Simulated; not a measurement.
# La2S3: field gradients as cell or settings change, part 2 of 4

Aim: follow the field gradients at the nuclei of La2S3 through further changes. The cell is a structure deposited in the COD. Its positions were relaxed in an earlier run. Planned: a check of hubbard; a check of n_extra_bands; a check of hubbard with ecutwfc; z stretched by +4 %.

DFT, r2SCAN, plane-wave PAW, default files, scalar-relativistic, as far as a step names no other. Earlier steps stand in the parts before.

### 3 Trying other settings (scf.n_extra_bands = 1)

The input, input.yaml:

```yaml
crystal:
  lattice:
    - [7.66, 0.0, 0.0]
    - [0.0, 4.22, 0.0]
    - [0.0, 0.0, 15.95]
  atoms:
    - { symbol: La, position: [0.1476889947, 0.25, 0.2049067901] }
    - { symbol: La, position: [0.3523110053, 0.75, 0.7049067901] }
    - { symbol: La, position: [0.6476889947, 0.25, 0.2950932099] }
    - { symbol: La, position: [0.8523110053, 0.75, 0.7950932099] }
    - { symbol: La, position: [0.7639357419, 0.25, 0.5440996784] }
    - { symbol: La, position: [0.7360642581, 0.75, 0.0440996784] }
    - { symbol: La, position: [0.2639357419, 0.25, 0.9559003216] }
    - { symbol: La, position: [0.2360642581, 0.75, 0.4559003216] }
    - { symbol: S, position: [0.0138167973, 0.25, 0.3907708162] }
    - { symbol: S, position: [0.4861832027, 0.75, 0.8907708162] }
    - { symbol: S, position: [0.5138167973, 0.25, 0.1092291838] }
    - { symbol: S, position: [0.9861832027, 0.75, 0.6092291838] }
    - { symbol: S, position: [0.1463327411, 0.25, 0.7801557606] }
    - { symbol: S, position: [0.3536672589, 0.75, 0.2801557606] }
    - { symbol: S, position: [0.6463327411, 0.25, 0.7198442394] }
    - { symbol: S, position: [0.8536672589, 0.75, 0.2198442394] }
    - { symbol: S, position: [0.3708087941, 0.25, 0.5668137303] }
    - { symbol: S, position: [0.1291912059, 0.75, 0.0668137303] }
    - { symbol: S, position: [0.8708087941, 0.25, 0.9331862697] }
    - { symbol: S, position: [0.6291912059, 0.75, 0.4331862697] }
kpoints:
  mp_grid: { grid: [4, 7, 2] }
scf:
  occupations: { method: fermi_dirac, width: 0.02 }
  n_extra_bands: 1
hamiltonian:
  xc: r2scan
  pseudopotentials: { kind: paw }
output:
  forces: true
  stress: true
  populations: true
  efg:
    quadrupole_moments_barn: { La: 0.206, S: -0.0694 }
    contact_densities: true
```

The run is started by

```
> dft run input.yaml --threads 4 --pin off --max-ram 8192MiB --backend cpu --events-out ev --progress --plain --runs-dir out
```

What it wrote:

```text
Warning: RAYON_NUM_THREADS=4 ignored (pool sized by the plan → 4); use --threads N
La: projections on atomic orbitals take those of the free atom [Kr 4d10] 4f0 5s2 5p6 5d1 6s2, of charge +0.00 (hamiltonian.pseudopotentials.projection_atoms); the dataset's partial waves leave at most 1.9e-5 of an orbital's norm unspanned inside its sphere
scf.n_extra_bands = 1 over 80 filled bands (N_el = 160.0): the run solves 81 bands
La: output.efg is read without spin–orbit coupling, which moves field gradients at and beside such atoms by some per cent and up to a factor of two; PAW files take it under magnetization.noncollinear and magnetization.spin_orbit
Engine: dft, x86_64-unknown-linux-gnu
Pseudopotentials: kind: paw
Pseudopotential: La, paw, valence charge 11, recommended cutoff 500 eV (meta_gga), La.paw
Pseudopotential: S, paw, valence charge 6, recommended cutoff 500 eV (meta_gga), S.paw
Functional definition: r2SCAN
  parameter k0 = 0.174
  parameter k1 = 0.065
  parameter a1 = 4.9479
  exchange = r2scan_x(k0 = k0, k1 = k1, a1 = a1)
  correlation = r2scan_c
Crystal: 20 atoms, lattice volume = 515.587 Å³
Basis set: ecut = 500 eV, 13059 PW (Γ), exchange–correlation on 240×128×480 points (64 copies of the dense FFT grid, shifted against one another)
Bands: 81, of which v1, the nominal top of the filled ones, is band 80 counted from 1 (79 counted from 0)
Symmetry: 8 space group operations
Space group: Pnma (ITA 62), of the structure as read, at distance tolerance 8.0e-5 Å
k-points: 24 of 56
Non-local potential: La, projectors of the file, l = 0: 3, l = 1: 2, l = 2: 2, l = 3: 3
Non-local potential: S, projectors of the file, l = 0: 2, l = 1: 2, l = 2: 2
PAW form: soft (Blöchl's): semilocal exchange-correlation on the pseudo side does not see the compensation charge
PAW frozen core: La, regenerated for the run's functional (the file was generated under x = pbe(κ = 0.804, μ = 0.2195149727645171), c = pbe(β = 0.06672455060314922))
PAW frozen core: S, regenerated for the run's functional (the file was generated under x = pbe(κ = 0.804, μ = 0.2195149727645171), c = pbe(β = 0.06672455060314922))
PAW one-centre angular grid: La, 974 points (default); XC on 160 Gauss nodes
PAW one-centre angular grid: S, 302 points (default); XC on 160 Gauss nodes
Initial density: superposition of atomic densities (neutral atoms: chi_scale 0, normalization atom), corrected by the library's trained network
Initial wavefunctions: pseudopotential atomic-orbital guess
Functional: x = r2scan, c = r2scan; τ floored in thin density (d = 2e-4 eV/Å³)
SCF iter   1: F=—  HF=-61037.227419 eV  |F-HF|=—  |Δ(HF+E_count)|=         —  Δρ=8.46e-3  dr2=5.85e-1  dr2_τ=9.22e-2  ethr=1.77e-3  ⟨swp⟩=6.9  Hψ=9917  notcnv=0
preconditioner: auto → Resta (q_TF=auto, 2.245 Å⁻¹)  ε∞=4.5  [insulator: Δε(μ)=1.512 eV  Ē_g=10.501 eV  σ=0.020 eV  W_gap=1.00  n_scr=96 (ndim 8)  ℏωp=19.6 eV  f_vac=0.001  D(μ)=0.00/eV (n_scr^D=0)  ε∞_Penn≈4.5]
SCF iter   2: F=—  HF=-61037.496510 eV  |F-HF|=—  |Δ(HF+E_count)|=   2.69e-1  Δρ=3.92e-3  dr2=9.53e-2  dr2_τ=5.14e-3  ethr=3.66e-4  ⟨swp⟩=3.8  Hψ=4483  notcnv=0
SCF iter   3: F=—  HF=-61037.485555 eV  |F-HF|=—  |Δ(HF+E_count)|=   1.10e-2  Δρ=1.10e-3  dr2=4.50e-3  dr2_τ=1.72e-4  ethr=5.95e-5  ⟨swp⟩=4.1  Hψ=3920  notcnv=0
SCF iter   4: F=—  HF=-61037.487213 eV  |F-HF|=—  |Δ(HF+E_count)|=   1.66e-3  Δρ=2.84e-4  dr2=7.99e-4  dr2_τ=2.66e-5  ethr=2.81e-6  ⟨swp⟩=2.4  Hψ=3887  notcnv=0
SCF iter   5: F=—  HF=-61037.487129 eV  |F-HF|=—  |Δ(HF+E_count)|=   8.46e-5  Δρ=9.33e-5  dr2=8.07e-5  dr2_τ=1.03e-6  ethr=4.99e-7  ⟨swp⟩=2.0  Hψ=2825  notcnv=0
SCF iter   6: F=—  HF=-61037.487153 eV  |F-HF|=—  |Δ(HF+E_count)|=   2.45e-5  Δρ=2.98e-5  dr2=7.62e-6  dr2_τ=3.16e-7  ethr=5.05e-8  ⟨swp⟩=2.9  Hψ=4167  notcnv=0
SCF iter   7: F=—  HF=-61037.487152 eV  |F-HF|=—  |Δ(HF+E_count)|=   7.55e-7  Δρ=1.06e-5  dr2=8.74e-7  dr2_τ=1.87e-8  ethr=4.76e-9  ⟨swp⟩=2.0  Hψ=2826  notcnv=0
SCF iter   8: F=-61037.487153 eV  HF=-61037.487153 eV  |F-HF|=8.90e-9  |Δ(HF+E_count)|=   4.40e-8  Δρ=2.81e-6  dr2=5.33e-8  dr2_τ=1.13e-9  ethr=6.25e-11  ⟨swp⟩=3.7  Hψ=9406  notcnv=0
SCF 1 converged in 8 iterations: F = -61037.487153 eV  dr2 = 5.33e-8
SCF converged after 8 iterations
Free energy (F): -61037.487153 eV
Harris-Foulkes:  -61037.487153 eV  (|F-HF|=8.90e-9)
Internal energy: -61037.487153 eV  (E = F + TS)
E sigma→0 (E₀):  -61037.487153 eV
Fermi energy:    8.660188 eV
--- Per-component energies (eV) ---
  E_band       = -418.247000
  E_kinetic    = 2807.458168
  E_local      = -3891.683918  (includes V_loc(G=0)·N_el)
  E_nonlocal   = 1094.739946
  E_hartree    = 1224.197019
  E_xc         = -2165.661004
  E_vxc        = -2423.382192  (∫ρ·V_xc dr)
  E_paw        = -50819.669029  (= ΣΔE_a)
  E_vpaw       = -570.382398  (= ΣTr[D̂ρ^β])
  E_aug_tail   = 0.000012  (compensation charges beyond the density's cutoff)
  E_vtau       = 116.605821  (kinetic-family band-sum trace: ∫τ·v_τ [+ j·A + Jᵃ·Aᵃ] dr)
  E_ewald      = -9286.099245
  E_core_change = -0.769102  (= ΣΔE_core)
  E_smearing   = -0.000000  (= −TS)
  E_closure    = -0.000000  (closes the sum)
  Σ components = -61037.487153   (vs F -61037.487153, Δ=0.00e0)
--- Forces (eV/Å), atoms counted from 1 ---
  atom   1  La     0.00163240     0.00000000    -0.00344162
  atom   2  La    -0.00163240     0.00000000    -0.00344162
  atom   3  La     0.00163240     0.00000000     0.00344162
  atom   4  La    -0.00163240     0.00000000     0.00344162
  atom   5  La     0.00090083     0.00000000     0.00058642
  atom   6  La    -0.00090083     0.00000000     0.00058642
  atom   7  La     0.00090083     0.00000000    -0.00058642
  atom   8  La    -0.00090083     0.00000000    -0.00058642
  atom   9  S     -0.00172912     0.00000000    -0.00283366
  atom  10  S      0.00172912     0.00000000    -0.00283366
  atom  11  S     -0.00172912     0.00000000     0.00283366
  atom  12  S      0.00172912     0.00000000     0.00283366
  atom  13  S      0.00027716     0.00000000     0.00013583
  atom  14  S     -0.00027716     0.00000000     0.00013583
  atom  15  S      0.00027716     0.00000000    -0.00013583
  atom  16  S     -0.00027716     0.00000000    -0.00013583
  atom  17  S      0.00100779     0.00000000     0.00434216
  atom  18  S     -0.00100779     0.00000000     0.00434216
  atom  19  S      0.00100779     0.00000000    -0.00434216
  atom  20  S     -0.00100779     0.00000000    -0.00434216
  max |Σ_I F_I| component: 1.02e-17 eV/Å
--- Stress (GPa, compression-positive) ---
       -1.199969       0.000000       0.000000
        0.000000      -2.145784       0.000000
        0.000000       0.000000      -1.077404
  P = ⅓ Tr σ = -1.4744 GPa (-14.744 kbar)
--- PAW observables at the nuclei: V_zz in 10²¹ V/m², potentials from the cell's mean, atoms counted from 1 ---
  atom   1  La V_zz =    -7.577871   η = 0.4814   by run symmetry: allowed   C_q = -37.7458 MHz
            electrostatic potential = -9872.164789 V   contact ρ = 2245794.215617 e/Å³
  atom   2  La V_zz =    -7.577871   η = 0.4814   by run symmetry: allowed   C_q = -37.7458 MHz
            electrostatic potential = -9872.164789 V   contact ρ = 2245794.215617 e/Å³
  atom   3  La V_zz =    -7.577871   η = 0.4814   by run symmetry: allowed   C_q = -37.7458 MHz
            electrostatic potential = -9872.164789 V   contact ρ = 2245794.215617 e/Å³
  atom   4  La V_zz =    -7.577871   η = 0.4814   by run symmetry: allowed   C_q = -37.7458 MHz
            electrostatic potential = -9872.164789 V   contact ρ = 2245794.215617 e/Å³
  atom   5  La V_zz =    -4.949200   η = 0.4275   by run symmetry: allowed   C_q = -24.6523 MHz
            electrostatic potential = -9872.720070 V   contact ρ = 2245798.570951 e/Å³
  atom   6  La V_zz =    -4.949200   η = 0.4275   by run symmetry: allowed   C_q = -24.6523 MHz
            electrostatic potential = -9872.720070 V   contact ρ = 2245798.570951 e/Å³
  atom   7  La V_zz =    -4.949200   η = 0.4275   by run symmetry: allowed   C_q = -24.6523 MHz
            electrostatic potential = -9872.720070 V   contact ρ = 2245798.570951 e/Å³
  atom   8  La V_zz =    -4.949200   η = 0.4275   by run symmetry: allowed   C_q = -24.6523 MHz
            electrostatic potential = -9872.720070 V   contact ρ = 2245798.570951 e/Å³
  atom   9  S  V_zz =    -3.726494   η = 0.2025   by run symmetry: allowed   C_q = +6.2534 MHz
            electrostatic potential = -1636.568928 V   contact ρ = 19736.106390 e/Å³
  atom  10  S  V_zz =    -3.726494   η = 0.2025   by run symmetry: allowed   C_q = +6.2534 MHz
            electrostatic potential = -1636.568928 V   contact ρ = 19736.106390 e/Å³
  atom  11  S  V_zz =    -3.726494   η = 0.2025   by run symmetry: allowed   C_q = +6.2534 MHz
            electrostatic potential = -1636.568928 V   contact ρ = 19736.106390 e/Å³
  atom  12  S  V_zz =    -3.726494   η = 0.2025   by run symmetry: allowed   C_q = +6.2534 MHz
            electrostatic potential = -1636.568928 V   contact ρ = 19736.106390 e/Å³
  atom  13  S  V_zz =    +3.384779   η = 0.7616   by run symmetry: allowed   C_q = -5.6799 MHz
            electrostatic potential = -1636.299087 V   contact ρ = 19736.092096 e/Å³
  atom  14  S  V_zz =    +3.384779   η = 0.7616   by run symmetry: allowed   C_q = -5.6799 MHz
            electrostatic potential = -1636.299087 V   contact ρ = 19736.092096 e/Å³
  atom  15  S  V_zz =    +3.384779   η = 0.7616   by run symmetry: allowed   C_q = -5.6799 MHz
            electrostatic potential = -1636.299087 V   contact ρ = 19736.092096 e/Å³
  atom  16  S  V_zz =    +3.384779   η = 0.7616   by run symmetry: allowed   C_q = -5.6799 MHz
            electrostatic potential = -1636.299087 V   contact ρ = 19736.092096 e/Å³
  atom  17  S  V_zz =    -2.323647   η = 0.9753   by run symmetry: allowed   C_q = +3.8993 MHz
            electrostatic potential = -1636.476307 V   contact ρ = 19736.178696 e/Å³
  atom  18  S  V_zz =    -2.323647   η = 0.9753   by run symmetry: allowed   C_q = +3.8993 MHz
            electrostatic potential = -1636.476307 V   contact ρ = 19736.178696 e/Å³
  atom  19  S  V_zz =    -2.323647   η = 0.9753   by run symmetry: allowed   C_q = +3.8993 MHz
            electrostatic potential = -1636.476307 V   contact ρ = 19736.178696 e/Å³
  atom  20  S  V_zz =    -2.323647   η = 0.9753   by run symmetry: allowed   C_q = +3.8993 MHz
            electrostatic potential = -1636.476307 V   contact ρ = 19736.178696 e/Å³
--- Band table (eV; the first three rows and the last of 24) ---
  k-point 0: bands = ["-24.9335", "-24.9330", "-24.9054", "-24.9054", "-24.4993", "-24.4989", "-24.4832", "-24.4831", "-8.7151", "-8.7139", "-8.4921", "-8.4401", "-8.3595", "-8.3231", "-8.1351", "-8.1266", "-8.1194", "-8.0778", "-8.0727", "-8.0561", "-8.0313", "-8.0037", "-8.0034", "-7.8985", "-7.8458", "-7.8306", "-7.7423", "-7.7421", "-7.7376", "-7.7314", "-7.6933", "-7.6923", "-4.3154", "-3.9154", "-3.7015", "-3.3800", "-3.3402", "-3.2371", "-3.2214", "-3.1537", "-3.0788", "-2.9323", "-2.8424", "-2.7757", "4.3322", "4.4324", "4.7757", "5.0333", "5.1017", "5.3354", "5.3526", "5.3936", "5.5827", "5.6017", "5.6598", "5.7600", "5.8812", "5.9589", "6.0601", "6.0883", "6.0982", "6.2183", "6.2437", "6.2693", "6.2882", "6.4882", "6.6180", "6.7149", "6.7590", "6.7660", "6.7979", "7.0015", "7.0769", "7.1778", "7.2257", "7.4564", "7.4565", "7.4568", "7.9223", "7.9589", "9.3537"]
  k-point 1: bands = ["-24.9332", "-24.9332", "-24.9054", "-24.9054", "-24.4991", "-24.4991", "-24.4832", "-24.4832", "-8.7131", "-8.7131", "-8.4398", "-8.4398", "-8.3958", "-8.3958", "-8.1142", "-8.1142", "-8.0828", "-8.0828", "-8.0753", "-8.0753", "-8.0035", "-8.0035", "-7.9320", "-7.9320", "-7.8670", "-7.8670", "-7.7400", "-7.7400", "-7.7362", "-7.7362", "-7.6928", "-7.6928", "-4.1676", "-4.1676", "-3.4914", "-3.4914", "-3.2856", "-3.2856", "-3.1888", "-3.1888", "-3.0166", "-3.0166", "-2.7963", "-2.7963", "4.3545", "4.3545", "4.9424", "4.9424", "5.3169", "5.3169", "5.3418", "5.3418", "5.4545", "5.4545", "5.7818", "5.7818", "5.9101", "5.9101", "6.0435", "6.0435", "6.0930", "6.0930", "6.3167", "6.3167", "6.4102", "6.4102", "6.5772", "6.5772", "6.7811", "6.7811", "6.8965", "6.8965", "7.1768", "7.1768", "7.4504", "7.4504", "7.5404", "7.5404", "7.7677", "7.7677", "9.6148"]
  k-point 2: bands = ["-24.9296", "-24.9291", "-24.9020", "-24.9020", "-24.4947", "-24.4943", "-24.4802", "-24.4801", "-8.6694", "-8.6660", "-8.4523", "-8.4136", "-8.3387", "-8.3174", "-8.2517", "-8.2276", "-8.1250", "-8.1135", "-8.0930", "-8.0852", "-8.0435", "-8.0166", "-7.9802", "-7.8978", "-7.8431", "-7.8411", "-7.8383", "-7.8250", "-7.7783", "-7.7763", "-7.7356", "-7.7309", "-4.1102", "-3.7617", "-3.6295", "-3.3164", "-3.2914", "-3.2798", "-3.2250", "-3.1671", "-3.1629", "-3.0029", "-2.9126", "-2.8754", "4.5510", "4.6307", "4.8509", "5.0063", "5.1118", "5.3012", "5.3696", "5.3990", "5.4252", "5.6229", "5.6272", "5.6717", "5.6757", "5.7976", "6.1099", "6.1439", "6.1765", "6.2166", "6.2578", "6.3210", "6.3697", "6.3800", "6.4241", "6.5174", "6.6827", "6.6989", "6.8846", "7.0905", "7.0998", "7.1211", "7.2348", "7.2585", "7.4182", "7.5096", "7.8105", "7.8343", "9.6497"]
  k-point 23: bands = ["-24.9007", "-24.9007", "-24.9007", "-24.9007", "-24.4725", "-24.4725", "-24.4712", "-24.4712", "-8.5672", "-8.5672", "-8.5638", "-8.5638", "-8.3882", "-8.3882", "-8.3803", "-8.3803", "-8.2103", "-8.2103", "-8.1851", "-8.1851", "-8.1515", "-8.1515", "-8.1334", "-8.1334", "-7.8320", "-7.8320", "-7.8264", "-7.8264", "-7.7759", "-7.7759", "-7.7676", "-7.7676", "-3.6326", "-3.6326", "-3.6102", "-3.6102", "-3.3209", "-3.3209", "-3.3124", "-3.3124", "-2.9095", "-2.9095", "-2.9091", "-2.9091", "4.7480", "4.7480", "4.7559", "4.7559", "5.0285", "5.0285", "5.2262", "5.2262", "5.3749", "5.3749", "5.3966", "5.3966", "5.7467", "5.7467", "5.9124", "5.9124", "6.2350", "6.2350", "6.2479", "6.2479", "6.4879", "6.4879", "6.5263", "6.5263", "6.7692", "6.7692", "6.8855", "6.8855", "7.0938", "7.0938", "7.1061", "7.1061", "7.4913", "7.4913", "7.7201", "7.7201", "10.4795"]
--- Löwdin populations: 20 sites ---
  site symbol       q [e]
     0     La     10.3214
     1     La     10.3214
     2     La     10.3214
     3     La     10.3214
     4     La     10.3622
     5     La     10.3622
     6     La     10.3622
     7     La     10.3622
     8      S      6.4374
     9      S      6.4374
    10      S      6.4374
    11      S      6.4374
    12      S      6.3722
    13      S      6.3722
    14      S      6.3722
    15      S      6.3722
    16      S      6.4113
    17      S      6.4113
    18      S      6.4113
    19      S      6.4113
  spilling = 0.002386 (of n_electrons = 160.000000)
```

Run time: 23 s. Hardware: 4 threads of AMD EPYC 9R45 (Zen 5), shared host; peak memory 3.4 GiB.

State: gap on the mesh 1.39 eV, largest force 0.004 eV/Å, pressure -1.5 GPa.

Against step 1 (V_zz in 10²¹ V/m²):

```
site          atoms  V_zz, r2SCAN relaxed  V_zz, n_extra_bands 1  η, r2SCAN relaxed  η, n_extra_bands 1
 La1     1, 2, 3, …                 -7.58                  -7.58               0.48                0.48
 La5     5, 6, 7, …                 -4.95                  -4.95               0.43                0.43
  S9   9, 10, 11, …                 -3.73                  -3.73               0.20                0.20
 S13  13, 14, 15, …                  3.38                   3.38               0.76                0.76
 S17  17, 18, 19, …                 -2.32                  -2.32               0.98                0.98
```

The sizes of the gradients above 0.15 moved by less than 0.1 % at any site. The free energy stayed within 0.1 meV/atom.

(Continued in part 3 of 4.)
